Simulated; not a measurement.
**Mg5SiSb2: from a guess to a relaxed structure**

The task: take a trial cell of Mg5SiSb2 to zero force and stress.

Computed with an electronic-structure code (DFT PBE, scalar-relativistic, plane waves, PAW, unless a step's input says otherwise).

1 further run of the same task is left out (for a known fault of the program).

**1. The system as given**

Symmetry: P4/mmm, No. 123, tetragonal system. Conventional cell: a = 4.076 Å, b = 4.076 Å, c = 8.937 Å, α = 90.00°, β = 90.00°, γ = 90.00°. Mg (site symmetry 2mm) is surrounded by 6 Mg at 2.88 to 3.11 Å and 2 Si at 2.94 Å and 4 Sb at 2.94 to 3.11 Å. Mg (site symmetry 4/mmm) has 4 Sb at 2.88 Å and 8 Mg at 3.11 Å as nearest neighbours. Si (site symmetry 4/mmm) has 4 Sb at 2.88 Å and 8 Mg at 2.94 Å as nearest neighbours. Around Sb (site symmetry 4/mmm) lie 12 Mg at 2.88 to 3.11 Å. Sb (site symmetry 4/mmm) has 4 Si at 2.88 Å and 8 Mg at 2.94 Å as nearest neighbours.

Structure file:

```
Mg Si Sb
1.0
     4.07591    0.00000    0.00000
     0.00000    4.07591    0.00000
     0.00000    0.00000    8.93654
Mg Si Sb
5 1 2
Direct
  0.00000 0.50000 0.26231
  0.50000 0.00000 0.73769
  0.50000 0.00000 0.26231
  0.00000 0.50000 0.73769
  0.50000 0.50000 0.00000
  0.00000 0.00000 0.50000
  0.00000 0.00000 0.00000
  0.50000 0.50000 0.50000
```

A structure generator made this guess: species swapped into a database cell of Al5CuMo2 (P4/mmm, No. 123), with Mg on the Al sites, Si on the Cu sites and Sb on the Mo sites. Lengths come from tabulated atomic sizes and are only a guess.

**2. The guess as it stands, on a coarse mesh**

File input.yaml:

```yaml
crystal:
  lattice:
    - [4.07591321, 0.0, 0.0]
    - [0.0, 4.07591321, 0.0]
    - [0.0, 0.0, 8.93653993]
  atoms:
    - { symbol: Mg, position: [0.0, 0.5, 0.26230901] }
    - { symbol: Mg, position: [0.5, 0.0, 0.73769099] }
    - { symbol: Mg, position: [0.5, 0.0, 0.26230901] }
    - { symbol: Mg, position: [0.0, 0.5, 0.73769099] }
    - { symbol: Mg, position: [0.5, 0.5, 0.0] }
    - { symbol: Si, position: [0.0, 0.0, 0.5] }
    - { symbol: Sb, position: [0.0, 0.0, 0.0] }
    - { symbol: Sb, position: [0.5, 0.5, 0.5] }
basis:
  ecutwfc: 420
kpoints:
  mp_grid: { grid: [4, 4, 2] }
hamiltonian:
  xc: pbe
scf:
  occupations: { method: gaussian, width: 0.1 }
  lower_state_search: "off"
output:
  forces: true
  stress: true
  eigenvalues: true
```

On the command line:

```sh
> dft run input.yaml --threads 1 --pin off --max-ram 2560MiB --backend cpu --events-out ev --progress --plain --runs-dir out
```

What it wrote, cut to the lines that bear on the results:

```text
[...]
SCF converged after 7 iterations
Free energy (F): -23223.309885 eV
[...]
E sigma→0 (E₀):  -23223.304341 eV
Entropy (-TS):   -0.011088 eV (-1.386 meV/atom)
Fermi energy:    10.549314 eV
[...]
--- Forces (eV/Å), atoms counted from 1 ---
  atom   1  Mg     0.00000000     0.00000000    -0.10768608
  atom   2  Mg    -0.00000000     0.00000000     0.10768608
  atom   3  Mg     0.00000000     0.00000000    -0.10768608
  atom   4  Mg     0.00000000     0.00000000     0.10768608
  atom   5  Mg     0.00000000    -0.00000000     0.00000000
  atom   6  Si    -0.00000000     0.00000000     0.00000000
  atom   7  Sb     0.00000000     0.00000000     0.00000000
  atom   8  Sb     0.00000000    -0.00000000     0.00000000
[...]
--- Stress (GPa, compression-positive) ---
       15.099109       0.000000       0.000000
        0.000000      15.099109       0.000000
        0.000000       0.000000       5.891245
  P = ⅓ Tr σ = 12.0298 GPa (120.298 kbar)
--- Band table (eV; the first three rows and the last of 12) ---
[...]
```

Wall time 13 s (1 thread of Intel Xeon at 2.50GHz (Skylake/Cascade Lake), shared host); peak memory 0.42 GiB.

The probe gives pressure 12.0 GPa, largest force 0.11 eV/Å, gap on this mesh none (metal). A cheap, loose relaxation comes first.

**3. Coarse relaxation**

Edit input.yaml of step 2 so:

```diff
@@ -27 +27,6 @@
   eigenvalues: true
+relax:
+  adjacent_minimum: "off"
+  f_tol: 0.04
+  max_steps: 70
+  cell: { stress_tol: 0.4 }
```

On the command line:

```sh
> dft run input.yaml --threads 1 --pin off --max-ram 2560MiB --backend cpu --events-out ev --progress --plain --runs-dir out
```

What it wrote:

```text
Warning: RAYON_NUM_THREADS=1 ignored (pool sized by the plan → 1); use --threads N
Engine: dft, x86_64-unknown-linux-gnu
Pseudopotentials: kind: paw
Pseudopotential: Mg, paw, valence charge 10, recommended cutoff 420 eV (normal), Mg.paw
Pseudopotential: Si, paw, valence charge 4, recommended cutoff 420 eV (normal), Si.paw
Pseudopotential: Sb, paw, valence charge 15, recommended cutoff 420 eV (normal), Sb.paw
Functional definition: PBE
  parameter kappa = 0.804
  parameter beta = 0.06672455060314922
  exchange = pbe_x(kappa = kappa, mu = beta*pi^2/3)
  correlation = pbe_c(beta = beta)
Crystal: 8 atoms, lattice volume = 148.463 Å³
Basis set: ecut = 420 eV, 2925 PW (Γ), exchange–correlation on 60×60×120 points (8 copies of the dense FFT grid, shifted against one another)
Bands: 51, of which v1, the nominal top of the filled ones, is band 42 counted from 1 (41 counted from 0)
Symmetry: 16 space group operations
Space group: P4/mmm (ITA 123), of the structure as read, at distance tolerance 5.3e-5 Å
k-points: 12 of 32
Non-local potential: Mg, projectors of the file, l = 0: 3, l = 1: 2, l = 2: 1
Non-local potential: Si, projectors of the file, l = 0: 2, l = 1: 2, l = 2: 2
Non-local potential: Sb, projectors of the file, l = 0: 2, l = 1: 2, l = 2: 2, l = 3: 2
PAW form: soft (Blöchl's): semilocal exchange-correlation on the pseudo side does not see the compensation charge
PAW one-centre angular grid: Mg, 110 points (default); XC on 64 Gauss nodes
PAW one-centre angular grid: Si, 110 points (default); XC on 64 Gauss nodes
PAW one-centre angular grid: Sb, 590 points (default); XC on 64 Gauss nodes
Initial density: superposition of atomic densities (neutral atoms: chi_scale 0, normalization atom), corrected by the library's trained network
Initial wavefunctions: pseudopotential atomic-orbital guess
Functional: x = pbe(κ = 0.804, μ = 0.2195149727645171), c = pbe(β = 0.06672455060314922)
SCF iter   1: F=—  HF=-23223.316948 eV  |F-HF|=—  |Δ(HF+E_count)|=         —  Δρ=2.08e-3  dr2=3.63e-2  ethr=1.77e-3  ⟨swp⟩=9.7  Hψ=2931  notcnv=0  defer=1
preconditioner: auto → Resta (q_TF=auto, 2.481 Å⁻¹)  ε∞=4.9  [insulator: Δε(μ)=0.193 eV  Ē_g=7.523 eV  σ=0.100 eV  W_gap=0.55  n_scr=38 (ndim 8)  ℏωp=14.9 eV  f_vac=0.000  D(μ)=1.82/eV (n_scr^D=4)  ε∞_Penn≈4.9]
SCF iter   2: F=—  HF=-23223.310833 eV  |F-HF|=—  |Δ(HF+E_count)|=   6.12e-3  Δρ=1.13e-3  dr2=5.21e-3  ethr=4.32e-5  ⟨swp⟩=1.4  Hψ=742  notcnv=0  defer=3
SCF iter   3: F=—  HF=-23223.310026 eV  |F-HF|=—  |Δ(HF+E_count)|=   8.06e-4  Δρ=4.11e-4  dr2=3.79e-4  ethr=6.20e-6  ⟨swp⟩=2.0  Hψ=670  notcnv=0  defer=3
SCF iter   4: F=—  HF=-23223.309970 eV  |F-HF|=—  |Δ(HF+E_count)|=   5.65e-5  Δρ=1.16e-4  dr2=4.74e-5  ethr=4.51e-7  ⟨swp⟩=2.0  Hψ=797  notcnv=0  defer=3
SCF iter   5: F=—  HF=-23223.309885 eV  |F-HF|=—  |Δ(HF+E_count)|=   8.48e-5  Δρ=2.63e-5  dr2=1.66e-6  ethr=5.65e-8  ⟨swp⟩=2.0  Hψ=851  notcnv=0  defer=3
SCF iter   6: F=—  HF=-23223.309885 eV  |F-HF|=—  |Δ(HF+E_count)|=   2.19e-7  Δρ=5.13e-6  dr2=2.73e-7  ethr=1.97e-9  ⟨swp⟩=2.0  Hψ=810  notcnv=0  defer=3
SCF iter   7: F=-23223.309885 eV  HF=-23223.309885 eV  |F-HF|=1.23e-9  |Δ(HF+E_count)|=   4.08e-8  Δρ=1.14e-6  dr2=2.67e-9  ethr=1.19e-10  ⟨swp⟩=10.2  Hψ=2630  notcnv=0
SCF 1 converged in 7 iterations: F = -23223.309885 eV  dr2 = 2.67e-9
relax step   1: F+E_penalty+E_count = -23223.30988484 eV  Δ(F+E_penalty+E_count) = +0.000e0 eV  max|allowed force component| = 1.077e-1 eV/Å  Δτ_max = 0.0000 Å  P = +12.030 GPa  Ω = 148.463 Å³  (7 SCF iters, dr2 threshold 1.00e-7 eV, accepted)
Crystal: 8 atoms, lattice volume = 165.808 Å³
Basis set: ecut = 420 eV, 3223 PW (Γ), exchange–correlation on 60×60×120 points (8 copies of the dense FFT grid, shifted against one another)
Initial density: handed on by an earlier stage of this run
Initial wavefunctions: those handed on with the density
iter 1 solved again at ethr=5.71e-5 eV; its pass at ethr=3.10e-3 eV (dr2=4.80e-2 eV) is discarded
SCF iter   1: F=—  HF=-23224.250673 eV  |F-HF|=—  |Δ(HF+E_count)|=         —  Δρ=3.53e-3  dr2=5.04e-2  ethr=5.71e-5  ⟨swp⟩=1.8  Hψ=3514  notcnv=0
preconditioner: auto → Kerker (q_TF=auto, 2.436 Å⁻¹)  [metal: Δε(μ)=0.134 eV  Ē_g=7.054 eV  σ=0.100 eV  W_gap=0.49  n_scr=38 (ndim 8)  ℏωp=14.1 eV  f_vac=0.000  D(μ)=2.25/eV (n_scr^D=8)]
SCF iter   2: F=—  HF=-23224.236855 eV  |F-HF|=—  |Δ(HF+E_count)|=   1.38e-2  Δρ=2.23e-3  dr2=1.95e-2  ethr=5.71e-5  ⟨swp⟩=1.8  Hψ=647  notcnv=0
SCF iter   3: F=—  HF=-23224.230823 eV  |F-HF|=—  |Δ(HF+E_count)|=   6.03e-3  Δρ=4.59e-4  dr2=1.27e-3  ethr=2.32e-5  ⟨swp⟩=2.1  Hψ=785  notcnv=0
SCF iter   4: F=—  HF=-23224.230557 eV  |F-HF|=—  |Δ(HF+E_count)|=   2.66e-4  Δρ=1.78e-4  dr2=3.44e-4  ethr=1.51e-6  ⟨swp⟩=2.2  Hψ=918  notcnv=0
SCF iter   5: F=—  HF=-23224.230473 eV  |F-HF|=—  |Δ(HF+E_count)|=   8.46e-5  Δρ=5.93e-5  dr2=4.95e-5  ethr=4.10e-7  ⟨swp⟩=2.0  Hψ=662  notcnv=0
SCF iter   6: F=—  HF=-23224.230464 eV  |F-HF|=—  |Δ(HF+E_count)|=   9.05e-6  Δρ=2.63e-5  dr2=6.47e-6  ethr=5.89e-8  ⟨swp⟩=2.1  Hψ=765  notcnv=0
SCF iter   7: F=—  HF=-23224.230463 eV  |F-HF|=—  |Δ(HF+E_count)|=   1.15e-6  Δρ=1.02e-5  dr2=8.24e-7  ethr=7.70e-9  ⟨swp⟩=1.9  Hψ=672  notcnv=0
SCF iter   8: F=-23224.230462 eV  HF=-23224.230462 eV  |F-HF|=1.88e-8  |Δ(HF+E_count)|=   1.92e-7  Δρ=2.68e-6  dr2=2.66e-8  ethr=9.52e-10  ⟨swp⟩=6.1  Hψ=2364  notcnv=0
SCF 2 converged in 8 iterations: F = -23224.230462 eV  dr2 = 2.66e-8
relax step   2: F+E_penalty+E_count = -23224.23046248 eV  Δ(F+E_penalty+E_count) = -9.206e-1 eV  max|allowed force component| = 2.024e-3 eV/Å  Δτ_max = 0.0052 Å  P = +3.344 GPa  Ω = 165.808 Å³  energy of the carried Pulay correction = -2.000e-3 eV  (8 SCF iters, dr2 threshold 8.00e-7 eV, accepted)
Crystal: 8 atoms, lattice volume = 173.193 Å³
Basis set: ecut = 420 eV, 3415 PW (Γ), exchange–correlation on 60×60×120 points (8 copies of the dense FFT grid, shifted against one another)
iter 1 solved again at ethr=9.91e-6 eV; its pass at ethr=3.10e-3 eV (dr2=8.32e-3 eV) is discarded
SCF iter   1: F=—  HF=-23224.368029 eV  |F-HF|=—  |Δ(HF+E_count)|=         —  Δρ=1.51e-3  dr2=9.86e-3  ethr=9.91e-6  ⟨swp⟩=2.1  Hψ=3126  notcnv=0
preconditioner: auto → Resta (q_TF=auto, 2.418 Å⁻¹)  ε∞=5.0  [insulator: Δε(μ)=0.112 eV  Ē_g=6.869 eV  σ=0.100 eV  W_gap=0.57  n_scr=38 (ndim 8)  ℏωp=13.8 eV  f_vac=0.000  D(μ)=2.28/eV (n_scr^D=8)  ε∞_Penn≈5.0]
SCF iter   2: F=—  HF=-23224.365506 eV  |F-HF|=—  |Δ(HF+E_count)|=   2.52e-3  Δρ=8.05e-4  dr2=1.73e-3  ethr=9.91e-6  ⟨swp⟩=2.0  Hψ=698  notcnv=0
SCF iter   3: F=—  HF=-23224.365122 eV  |F-HF|=—  |Δ(HF+E_count)|=   3.85e-4  Δρ=2.23e-4  dr2=1.03e-4  ethr=2.06e-6  ⟨swp⟩=2.0  Hψ=760  notcnv=0
SCF iter   4: F=—  HF=-23224.365311 eV  |F-HF|=—  |Δ(HF+E_count)|=   1.89e-4  Δρ=5.43e-5  dr2=7.71e-6  ethr=1.23e-7  ⟨swp⟩=2.0  Hψ=748  notcnv=0
SCF iter   5: F=-23224.365310 eV  HF=-23224.365310 eV  |F-HF|=2.70e-7  |Δ(HF+E_count)|=   3.52e-7  Δρ=1.13e-5  dr2=3.79e-7  ethr=9.52e-10  ⟨swp⟩=8.6  Hψ=2877  notcnv=0
SCF 3 converged in 5 iterations: F = -23224.365310 eV  dr2 = 3.79e-7
relax step   3: F+E_penalty+E_count = -23224.36531000 eV  Δ(F+E_penalty+E_count) = -1.348e-1 eV  max|allowed force component| = 7.371e-2 eV/Å  Δτ_max = 0.0069 Å  P = +0.850 GPa  Ω = 173.193 Å³  energy of the carried Pulay correction = -2.787e-3 eV  (5 SCF iters, dr2 threshold 8.00e-7 eV, accepted)
Crystal: 8 atoms, lattice volume = 176.041 Å³
Basis set: ecut = 420 eV, 3487 PW (Γ), exchange–correlation on 60×60×120 points (8 copies of the dense FFT grid, shifted against one another)
iter 1 solved again at ethr=7.32e-6 eV; its pass at ethr=3.10e-3 eV (dr2=6.15e-3 eV) is discarded
SCF iter   1: F=—  HF=-23224.379895 eV  |F-HF|=—  |Δ(HF+E_count)|=         —  Δρ=9.95e-4  dr2=6.25e-3  ethr=7.32e-6  ⟨swp⟩=1.8  Hψ=3342  notcnv=0
preconditioner: auto → Kerker (q_TF=auto, 2.412 Å⁻¹)  [metal: Δε(μ)=0.050 eV  Ē_g=6.795 eV  σ=0.100 eV  W_gap=0.28  n_scr=38 (ndim 8)  ℏωp=13.7 eV  f_vac=0.000  D(μ)=3.19/eV (n_scr^D=16)]
SCF iter   2: F=—  HF=-23224.379187 eV  |F-HF|=—  |Δ(HF+E_count)|=   7.08e-4  Δρ=5.92e-4  dr2=2.74e-3  ethr=7.32e-6  ⟨swp⟩=1.0  Hψ=612  notcnv=0
SCF iter   3: F=—  HF=-23224.378771 eV  |F-HF|=—  |Δ(HF+E_count)|=   4.16e-4  Δρ=1.13e-4  dr2=1.78e-4  ethr=3.26e-6  ⟨swp⟩=2.0  Hψ=668  notcnv=0
SCF iter   4: F=—  HF=-23224.378910 eV  |F-HF|=—  |Δ(HF+E_count)|=   1.39e-4  Δρ=5.54e-5  dr2=3.06e-5  ethr=2.11e-7  ⟨swp⟩=1.9  Hψ=755  notcnv=0
SCF iter   5: F=—  HF=-23224.378904 eV  |F-HF|=—  |Δ(HF+E_count)|=   5.51e-6  Δρ=1.73e-5  dr2=2.49e-6  ethr=3.64e-8  ⟨swp⟩=2.0  Hψ=757  notcnv=0
SCF iter   6: F=-23224.378904 eV  HF=-23224.378904 eV  |F-HF|=1.93e-7  |Δ(HF+E_count)|=   5.50e-7  Δρ=5.89e-6  dr2=2.60e-7  ethr=9.52e-10  ⟨swp⟩=6.9  Hψ=2433  notcnv=0
SCF 4 converged in 6 iterations: F = -23224.378904 eV  dr2 = 2.60e-7
relax step   4: F+E_penalty+E_count = -23224.37890353 eV  Δ(F+E_penalty+E_count) = -1.359e-2 eV  max|allowed force component| = 7.557e-3 eV/Å  Δτ_max = 0.0168 Å  P = -0.007 GPa  Ω = 176.041 Å³  energy of the carried Pulay correction = -3.080e-3 eV  (6 SCF iters, dr2 threshold 8.00e-7 eV, accepted)
Basis set: ecut = 420 eV, 3487 PW (Γ), exchange–correlation on 60×60×128 points (8 copies of the dense FFT grid, shifted against one another)
Initial wavefunctions: pseudopotential atomic-orbital guess (no wavefunctions were taken with the density)
iter 1 solved again at ethr=7.70e-8 eV; its pass at ethr=3.10e-3 eV (dr2=6.46e-5 eV) is discarded
SCF iter   1: F=—  HF=-23224.383592 eV  |F-HF|=—  |Δ(HF+E_count)|=         —  Δρ=1.17e-4  dr2=2.10e-6  ethr=7.70e-8  ⟨swp⟩=3.7  Hψ=4321  notcnv=0
preconditioner: auto → Kerker (q_TF=auto, 2.412 Å⁻¹)  [metal: Δε(μ)=0.075 eV  Ē_g=6.791 eV  σ=0.100 eV  W_gap=0.40  n_scr=38 (ndim 8)  ℏωp=13.7 eV  f_vac=0.000  D(μ)=2.98/eV (n_scr^D=16)]
SCF iter   2: F=—  HF=-23224.383850 eV  |F-HF|=—  |Δ(HF+E_count)|=   2.58e-4  Δρ=6.10e-5  dr2=6.63e-7  ethr=2.50e-9  ⟨swp⟩=2.7  Hψ=1069  notcnv=0
SCF iter   3: F=—  HF=-23224.383868 eV  |F-HF|=—  |Δ(HF+E_count)|=   1.77e-5  Δρ=5.96e-6  dr2=5.95e-8  ethr=7.90e-10  ⟨swp⟩=3.0  Hψ=1139  notcnv=0
SCF iter   4: F=—  HF=-23224.383868 eV  |F-HF|=—  |Δ(HF+E_count)|=   5.17e-8  Δρ=1.57e-6  dr2=1.65e-8  ethr=7.08e-11  ⟨swp⟩=2.0  Hψ=878  notcnv=0
SCF iter   5: F=-23224.383868 eV  HF=-23224.383868 eV  |F-HF|=3.63e-9  |Δ(HF+E_count)|=   1.98e-9  Δρ=6.67e-7  dr2=4.71e-9  ethr=6.10e-12  ⟨swp⟩=6.3  Hψ=2222  notcnv=0
SCF 5 converged in 5 iterations: F = -23224.383868 eV  dr2 = 4.71e-9
relax step   5: F+E_penalty+E_count = -23224.38386787 eV  Δ(F+E_penalty+E_count) = -4.964e-3 eV  max|allowed force component| = 7.511e-3 eV/Å  Δτ_max = 0.0000 Å  P = +0.038 GPa  Ω = 176.041 Å³  stress off target by 2.49e-1 GPa  SCF on the basis re-selected at this cell (its energy is not comparable with the rows above)  (5 SCF iters)
basis re-selected at this cell: Δ(F+E_penalty+E_count) = -4.964e-3 eV, ΔP = +0.045 GPa vs the last step (what re-selecting the basis moved, of the pressure what is left beyond the Pulay correction that the steps carried, after the strain that the cell walked since its last selection, with what the two solves' SCF thresholds leave and, on support functions, any second-order correction that the steps lacked; it is no measure of the basis error at this ecutwfc). The dense FFT grid was sized anew with the basis: this SCF ran on 30×30×64 points, the steps before it on 30×30×60, so part of this shift can come from that change (see relax.cell in the input reference). This SCF's stress stands 2.49e-1 GPa from its target on what of the cell is left free (relax.cell.stress_tol is 4.00e-1 GPa) and its largest allowed force component is 7.51e-3 eV/Å (relax.f_tol is 4.00e-2 eV/Å): within both
SCF converged after 5 iterations
Free energy (F): -23224.383868 eV
Harris-Foulkes:  -23224.383868 eV  (|F-HF|=3.63e-9)
Internal energy: -23224.368972 eV  (E = F + TS)
E sigma→0 (E₀):  -23224.376420 eV
Entropy (-TS):   -0.014896 eV (-1.862 meV/atom)
Fermi energy:    8.370720 eV
--- Per-component energies (eV) ---
  E_band       = -2041.388045
  E_kinetic    = 829.599053
  E_local      = -11121.878392  (includes V_loc(G=0)·N_el)
  E_nonlocal   = 1229.530021
  E_hartree    = 4291.319697
  E_xc         = -476.072347
  E_vxc        = -425.155685  (∫ρ·V_xc dr)
  E_paw        = -11127.445867  (= ΣΔE_a)
  E_vpaw       = -1136.122186  (= ΣTr[D̂ρ^β])
  E_aug_tail   = -0.000012  (compensation charges beyond the density's cutoff)
  E_ewald      = -6849.421124
  E_smearing   = -0.014896  (= −TS)
  E_closure    = 0.000000  (closes the sum)
  Σ components = -23224.383868   (vs F -23224.383868, Δ=0.00e0)
--- Forces (eV/Å), atoms counted from 1 ---
  atom   1  Mg     0.00000000     0.00000000    -0.00751082
  atom   2  Mg     0.00000000     0.00000000     0.00751082
  atom   3  Mg    -0.00000000     0.00000000    -0.00751082
  atom   4  Mg    -0.00000000     0.00000000     0.00751082
  atom   5  Mg     0.00000000     0.00000000    -0.00000000
  atom   6  Si     0.00000000    -0.00000000     0.00000000
  atom   7  Sb    -0.00000000     0.00000000     0.00000000
  atom   8  Sb    -0.00000000     0.00000000    -0.00000000
  max |Σ_I F_I| component: 3.47e-18 eV/Å
--- Stress (GPa, compression-positive) ---
        0.182251       0.000000      -0.000000
        0.000000       0.182251      -0.000000
       -0.000000      -0.000000      -0.249356
  P = ⅓ Tr σ = 0.0384 GPa (0.384 kbar)
--- Band table (eV; the first three rows and the last of 12) ---
  k-point 0: bands = ["-67.9975", "-67.9816", "-67.9815", "-67.9790", "-67.9789", "-34.7598", "-34.7598", "-34.7456", "-34.7456", "-34.7446", "-34.7446", "-34.7446", "-34.7373", "-34.7332", "-34.7330", "-34.7304", "-34.7263", "-34.7263", "-34.7261", "-34.7261", "-20.8933", "-20.8818", "-20.8693", "-20.8693", "-20.8505", "-20.5102", "-20.5018", "-20.5018", "-20.4959", "-20.4958", "-2.9754", "-1.7922", "1.8490", "2.8676", "5.1016", "5.1016", "5.3640", "5.8534", "6.5900", "6.5900", "8.0759", "8.5599", "8.7220", "9.4817", "9.4817", "9.8951", "11.1950", "11.5191", "11.5191", "11.7052", "12.9496"]
  k-point 1: bands = ["-67.9975", "-67.9816", "-67.9815", "-67.9789", "-67.9789", "-34.7598", "-34.7598", "-34.7456", "-34.7456", "-34.7447", "-34.7446", "-34.7446", "-34.7371", "-34.7332", "-34.7331", "-34.7305", "-34.7263", "-34.7263", "-34.7261", "-34.7261", "-20.8933", "-20.8818", "-20.8693", "-20.8693", "-20.8505", "-20.5102", "-20.5018", "-20.5018", "-20.4959", "-20.4958", "-2.9325", "-1.9038", "2.7028", "2.7641", "3.4809", "5.1382", "5.1382", "6.4509", "6.4509", "7.0494", "8.5513", "8.9049", "9.2775", "9.4473", "10.5388", "10.5388", "10.8308", "10.8308", "10.8408", "11.3056", "11.5341"]
  k-point 2: bands = ["-67.9975", "-67.9812", "-67.9812", "-67.9793", "-67.9793", "-34.7600", "-34.7597", "-34.7456", "-34.7428", "-34.7425", "-34.7420", "-34.7413", "-34.7364", "-34.7337", "-34.7335", "-34.7317", "-34.7292", "-34.7291", "-34.7289", "-34.7278", "-20.8919", "-20.8823", "-20.8698", "-20.8692", "-20.8499", "-20.5097", "-20.5023", "-20.5018", "-20.4962", "-20.4944", "-2.5708", "-1.5283", "1.2939", "2.3209", "4.0229", "5.3808", "5.5693", "6.0269", "6.5501", "6.9009", "7.0056", "9.3261", "9.3761", "9.3831", "9.7343", "9.9059", "10.5074", "10.5827", "10.9962", "11.7708", "12.2736"]
  k-point 11: bands = ["-67.9974", "-67.9803", "-67.9803", "-67.9803", "-67.9803", "-34.7602", "-34.7602", "-34.7527", "-34.7485", "-34.7471", "-34.7471", "-34.7352", "-34.7352", "-34.7338", "-34.7338", "-34.7338", "-34.7252", "-34.7252", "-34.7239", "-34.7239", "-20.8879", "-20.8841", "-20.8702", "-20.8702", "-20.8484", "-20.5083", "-20.5027", "-20.5027", "-20.4978", "-20.4905", "-1.1511", "-0.7104", "0.9695", "2.7975", "2.7975", "3.9184", "3.9184", "4.5063", "5.7017", "6.0082", "6.9144", "7.5355", "8.0517", "8.0517", "8.1214", "8.1214", "12.6637", "12.6833", "13.4854", "13.4854", "13.9210"]
--- Relaxed structure (4 steps of the walk, 4 accepted, 1 SCFs on fresh bases) ---
  F+E_penalty+E_count = -23224.38386787 eV   max|allowed force component| = 7.511e-3 eV/Å   (the final SCF, on the basis selected at the relaxed cell)
  cell:  # Å, volume = 176.0411 Å³
    - [4.412203591916377, 2.0754886553139514e-33, 0.0]
    - [8.894951379916935e-34, 4.412203591916377, 0.0]
    - [0.0, 0.0, 9.042799288881579]
  atoms:
    - { symbol: Mg, position: [5.09891625551516e-36, 0.49999999999999994, 0.26062313679175003] }
    - { symbol: Mg, position: [0.49999999999999994, -3.1954746669179034e-36, 0.7393768632082499] }
    - { symbol: Mg, position: [0.49999999999999994, -2.4225620218516677e-37, 0.26062313679175003] }
    - { symbol: Mg, position: [5.09891625551516e-36, 0.49999999999999994, 0.7393768632082499] }
    - { symbol: Mg, position: [0.49999999999999994, 0.49999999999999994, 4.852894659356171e-20] }
    - { symbol: Si, position: [-6.921605776717433e-38, -3.1954746669178814e-36, 0.5] }
    - { symbol: Sb, position: [6.690885584160186e-37, -1.4996812516221106e-37, 4.852894659356171e-20] }
    - { symbol: Sb, position: [0.49999999999999994, 0.49999999999999994, 0.5] }
```

Run time: 73 s. Hardware: 1 thread of Intel Xeon at 2.50GHz (Skylake/Cascade Lake), shared host; peak memory 0.46 GiB.

The steps of the relaxation:

```csv
step,energy from step 1 (eV/cell),largest force component (eV/Å),pressure (GPa),volume (Å³)
1,0.0000,0.1077,12.03,148.46
2,-0.9206,0.0020,3.34,165.81
3,-1.0554,0.0737,0.85,173.19
4,-1.0690,0.0076,-0.01,176.04
5,-1.0740,0.0075,0.04,176.04
```

Step 1 is the start. Step 5 repeats the geometry before it on a plane-wave basis chosen anew for that cell, so its energy need not be comparable with the rows above.

|  | before | after | change |
| --- | --- | --- | --- |
| a (Å) | 4.076 | 4.412 | +8.3 % |
| b (Å) | 4.076 | 4.412 | +8.3 % |
| c (Å) | 8.937 | 9.043 | +1.2 % |
| volume (Å³/atom) | 18.56 | 22.01 | +18.6 % |
| shortest distance (Å) | 2.882 | 3.091 | +7.2 % |
| space group (0.01 Å) | P4/mmm | P4/mmm | same |

Forces and stress were held to the start's 16 operations: a distortion of lower symmetry was not tested.

(Continued in part 2 of 3.)
